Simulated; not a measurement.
# C₂H₈FInSe: a spread of methods and bases, part 2 of 2

Gaussian basis; the settings change from run to run. The steps go on from the part before.

## Step 9: BHLYP/ANO-RCC-VTZP

Set apart from the defaults: charge -1, multiplicity 2, a grid of angular degree 47, the search for lower states set to full.

in.yaml reads:

```yaml
crystal:
  periodic: [false, false, false]
  atoms:
    - {symbol: C, position_ang: [-2.073334, -0.784154, 0.697174]}
    - {symbol: In, position_ang: [-0.334028, -0.029874, -0.287365]}
    - {symbol: C, position_ang: [1.255994, -0.610387, -1.592846]}
    - {symbol: F, position_ang: [-0.529231, 1.986181, -0.418477]}
    - {symbol: Se, position_ang: [1.211194, 1.048940, 2.038648]}
    - {symbol: H, position_ang: [-2.547365, 0.033274, 1.240552]}
    - {symbol: H, position_ang: [-2.781335, -1.181223, -0.031763]}
    - {symbol: H, position_ang: [-1.809512, -1.579658, 1.394872]}
    - {symbol: H, position_ang: [0.860165, -1.041248, -2.513662]}
    - {symbol: H, position_ang: [1.899621, -1.349342, -1.113877]}
    - {symbol: H, position_ang: [1.840801, 0.275677, -1.840730]}
    - {symbol: H, position_ang: [2.452032, 1.108038, 1.256220]}
    - {symbol: H, position_ang: [0.575498, 2.088878, 1.186054]}
basis:
  gaussian: {orbitals: ANO-RCC-VTZP, final_grid: {core_spheres: 20, valence_spheres: 16, degree: 47}}
total_charge: -1
magnetization: {spin_polarized: true, initial_magnetization: 1}
hamiltonian: {xc: {name: BHLYP}}
scf: {lower_state_search: full}
```

Run with:

```
$ dft run in.yaml --threads 4 --pin off --events-out ev --progress --plain --max-ram 11315MiB
```

Standard output:

```text
Functional definition: BHLYP
  name "BHLYP"
  cite "Becke, J. Chem. Phys. 98, 1372 (1993) doi:10.1063/1.464304"
  cite "Becke, Phys. Rev. A 38, 3098 (1988) doi:10.1103/PhysRevA.38.3098"
  cite "Lee, Yang & Parr, Phys. Rev. B 37, 785 (1988) doi:10.1103/PhysRevB.37.785"
  parameter a = 0.5
  exchange = (1 - a)*b88_x + a*exact_x
  correlation = lyp_c
2613 factors; their error is unknown
mean field evaluation 1: about -231064.6536 eV, gradient 3.9e1 eV
mean field evaluation 2: about -231064.1852 eV, gradient 4.0e1 eV
mean field evaluation 4: about -231071.9387 eV, gradient 2.1e0 eV
mean field evaluation 8: about -231071.9696 eV, gradient 1.8e-1 eV
mean field evaluation 16: about -231072.6672 eV, gradient 3.6e-3 eV
mean field evaluation 32: about -231072.5795 eV, gradient 1.1e0 eV
mean field evaluation 64: about -231072.6667 eV, gradient 2.0e-1 eV
mean field evaluation 96: about -231072.6671 eV, gradient 2.4e-2 eV
mean field -231072.66719005 eV, -8491.7638925552 hartree, gradient 3.8e-5 eV, S^2 0.750656; 10 other end points of the search recorded, 0 dependent functions left out
reference -231072.66736761 eV, -8491.7638990801 hartree; 57, 56 occupied and 256, 257 virtual orbitals, 2613 factors
Total energy: -231072.66736761 eV, -8491.7638990801 hartree
Relativity: scalar
```

It took 2.6 min on 4 threads of Arm Neoverse V1, shared host; peak memory 2.9 GiB.

⟨S²⟩ 0.751.

## Step 10: wB97X/def2-TZVP

This run has a grid of angular degree 11, the search for lower states set to full.

in.yaml: that of step 9 with these lines changed.

```diff
@@ -17,6 +17,5 @@
 basis:
-  gaussian: {orbitals: ANO-RCC-VTZP, final_grid: {core_spheres: 20, valence_spheres: 16, degree: 47}}
-total_charge: -1
-magnetization: {spin_polarized: true, initial_magnetization: 1}
-hamiltonian: {xc: {name: BHLYP}}
+  gaussian: {orbitals: def2-TZVP, final_grid: {core_spheres: 5, valence_spheres: 4, degree: 11}}
+hamiltonian: {xc: {name: wB97X}}
 scf: {lower_state_search: full}
+output: {forces: true}
```

The command is unchanged.

Standard output:

```text
Functional definition: wB97X
  name "wB97X"
  cite "Chai & Head-Gordon, J. Chem. Phys. 128, 084106 (2008) doi:10.1063/1.2834918"
  cite "Becke, J. Chem. Phys. 107, 8554 (1997) doi:10.1063/1.475007"
  parameter omega = 0.3/bohr
  parameter cx = 0.157706
  parameter cx1 = 0.726479
  parameter cx2 = 1.04760
  parameter cx3 = -5.70635
  parameter cx4 = 13.2794
  parameter css1 = -4.33879
  parameter css2 = 18.2308
  parameter css3 = -31.7430
  parameter css4 = 17.2901
  parameter cos1 = 2.37031
  parameter cos2 = -11.3995
  parameter cos3 = 6.58405
  parameter cos4 = -3.78132
  # The coefficients of nought are those of the uniform gas.
  exchange = spin_sum(e_x_unif_sr(omega)*poly(b97_u_x, 1 - cx, cx1, cx2, cx3, cx4)) + cx*exact_x_sr(omega)
      + exact_x_lr(omega)
  correlation = spin_sum(e_c_pw_same_spin*poly(b97_u_same, 1, css1, css2, css3, css4))
      + integral(e_c_pw_opposite_spin*poly(b97_u_opposite, 1, cos1, cos2, cos3, cos4))
1714 factors; their error is unknown
417 factors; integrals over basis functions are off by at most 8.0e-6 eV
mean field evaluation 1: about -75440.6115 eV, gradient 6.4e1 eV
mean field evaluation 2: about -75441.1358 eV, gradient 7.0e1 eV
mean field evaluation 4: about -75448.8024 eV, gradient 2.3e0 eV
mean field evaluation 8: about -75449.0926 eV, gradient 1.1e-1 eV
mean field evaluation 16: about -75449.3607 eV, gradient 6.0e-4 eV
mean field -75449.36068803 eV, -2772.7128638714 hartree, gradient 6.1e-5 eV, S^2 0.000000; 0 other end points of the search recorded, 0 dependent functions left out
the calculation of the forces begins
reference -75449.36064801 eV, -2772.7128624011 hartree; 42, 42 occupied and 197, 197 virtual orbitals, 1714 factors
Total energy: -75449.36064801 eV, -2772.7128624011 hartree
Atom 0 at    -2.073334    -0.784154     0.697174 Å, force    -0.016974    -0.026831    -0.037398 eV/Å
Atom 1 at    -0.334028    -0.029874    -0.287365 Å, force     0.012963    -0.029474     0.011083 eV/Å
Atom 2 at     1.255994    -0.610387    -1.592846 Å, force    -0.047555    -0.007116     0.002257 eV/Å
Atom 3 at    -0.529231     1.986181    -0.418477 Å, force    -0.071209     0.030513    -0.106559 eV/Å
Atom 4 at     1.211194     1.048940     2.038648 Å, force     0.055019     0.176968    -0.174744 eV/Å
Atom 5 at    -2.547365     0.033274     1.240552 Å, force     0.033200    -0.036930     0.025038 eV/Å
Atom 6 at    -2.781335    -1.181223    -0.031763 Å, force     0.030252     0.001729     0.020266 eV/Å
Atom 7 at    -1.809512    -1.579658     1.394872 Å, force    -0.019978     0.049882    -0.033853 eV/Å
Atom 8 at     0.860165    -1.041248    -2.513662 Å, force     0.024626    -0.001166     0.020187 eV/Å
Atom 9 at     1.899621    -1.349342    -1.113877 Å, force    -0.029882     0.037890    -0.025750 eV/Å
Atom 10 at     1.840801     0.275677    -1.840730 Å, force     0.023966    -0.033263     0.026849 eV/Å
Atom 11 at     2.452032     1.108038     1.256220 Å, force    -0.131738    -0.028156     0.054276 eV/Å
Atom 12 at     0.575498     2.088878     1.186054 Å, force     0.137311    -0.134046     0.218348 eV/Å
Dipole moment:     0.297157    -0.505507     0.180113 e Å
```

Run time: 7 s. Hardware: 4 threads of Arm Neoverse V1, shared host; peak memory 0.99 GiB.

Largest force 0.291 eV/Å, dipole 2.95 D.

## Step 11: The runs in one table

```tsv
level	charge	multiplicity	geometry	functions	energy (eV)	time
r2SCANh/def2-SVP	0	1	relaxed	140	-75432.548	28 s
BHLYP/def2-mTZVPP	-1	2	relaxed	174	-75441.840	45 s
PBEsol/def2-SVP	-1	2	relaxed	140	-75349.197	9 s
BLYP/x2c-TZVPPall	0	1	relaxed	313	-231086.527	26 s
wB97/STO-3G	0	1	relaxed	68	-224186.903	3.2 s
wB97/STO-3G	0	1	scaled	68	-224185.576	1.6 s
PBE0-DH/x2c-TZVPPall	0	1	shaken	313	-231046.216	43 s
BHLYP/ANO-RCC-VTZP	-1	2	relaxed	313	-231072.667	2.6 min
wB97X/def2-TZVP	0	1	relaxed	239	-75449.361	7 s
```

## Step 12: Results

What follows sums up all 2 parts.

```
                                         quantity                        value
                                             runs                            9
                                         quickest           wB97/STO-3G, 1.6 s
                                          slowest  BHLYP/ANO-RCC-VTZP, 2.6 min
spread of total energies, same state and geometry                  155654.0 eV
                  dipole, same state and geometry               1.79 to 2.95 D
```

**Reading.** Run time spans a factor of 93, from wB97/STO-3G to BHLYP/ANO-RCC-VTZP. The jobs differ in tasks and options as well as level. Total energies at one charge and spin differ by 155654 eV between levels, so only differences within one level mean anything. Some of these runs are scalar-relativistic and others not, which shifts the totals of all-electron atoms past neon by several eV an atom and more; core potentials, where a basis has them, take the core out of the total altogether. At the PBE0-D4/def2-TZVP geometry and in the same state, the sound runs without point charges leave forces up to 2.52 eV/Å (wB97/STO-3G), against 16.6 eV/Å where the atoms were moved. At that geometry and state the dipole changes by 65 % between the lowest and highest value.
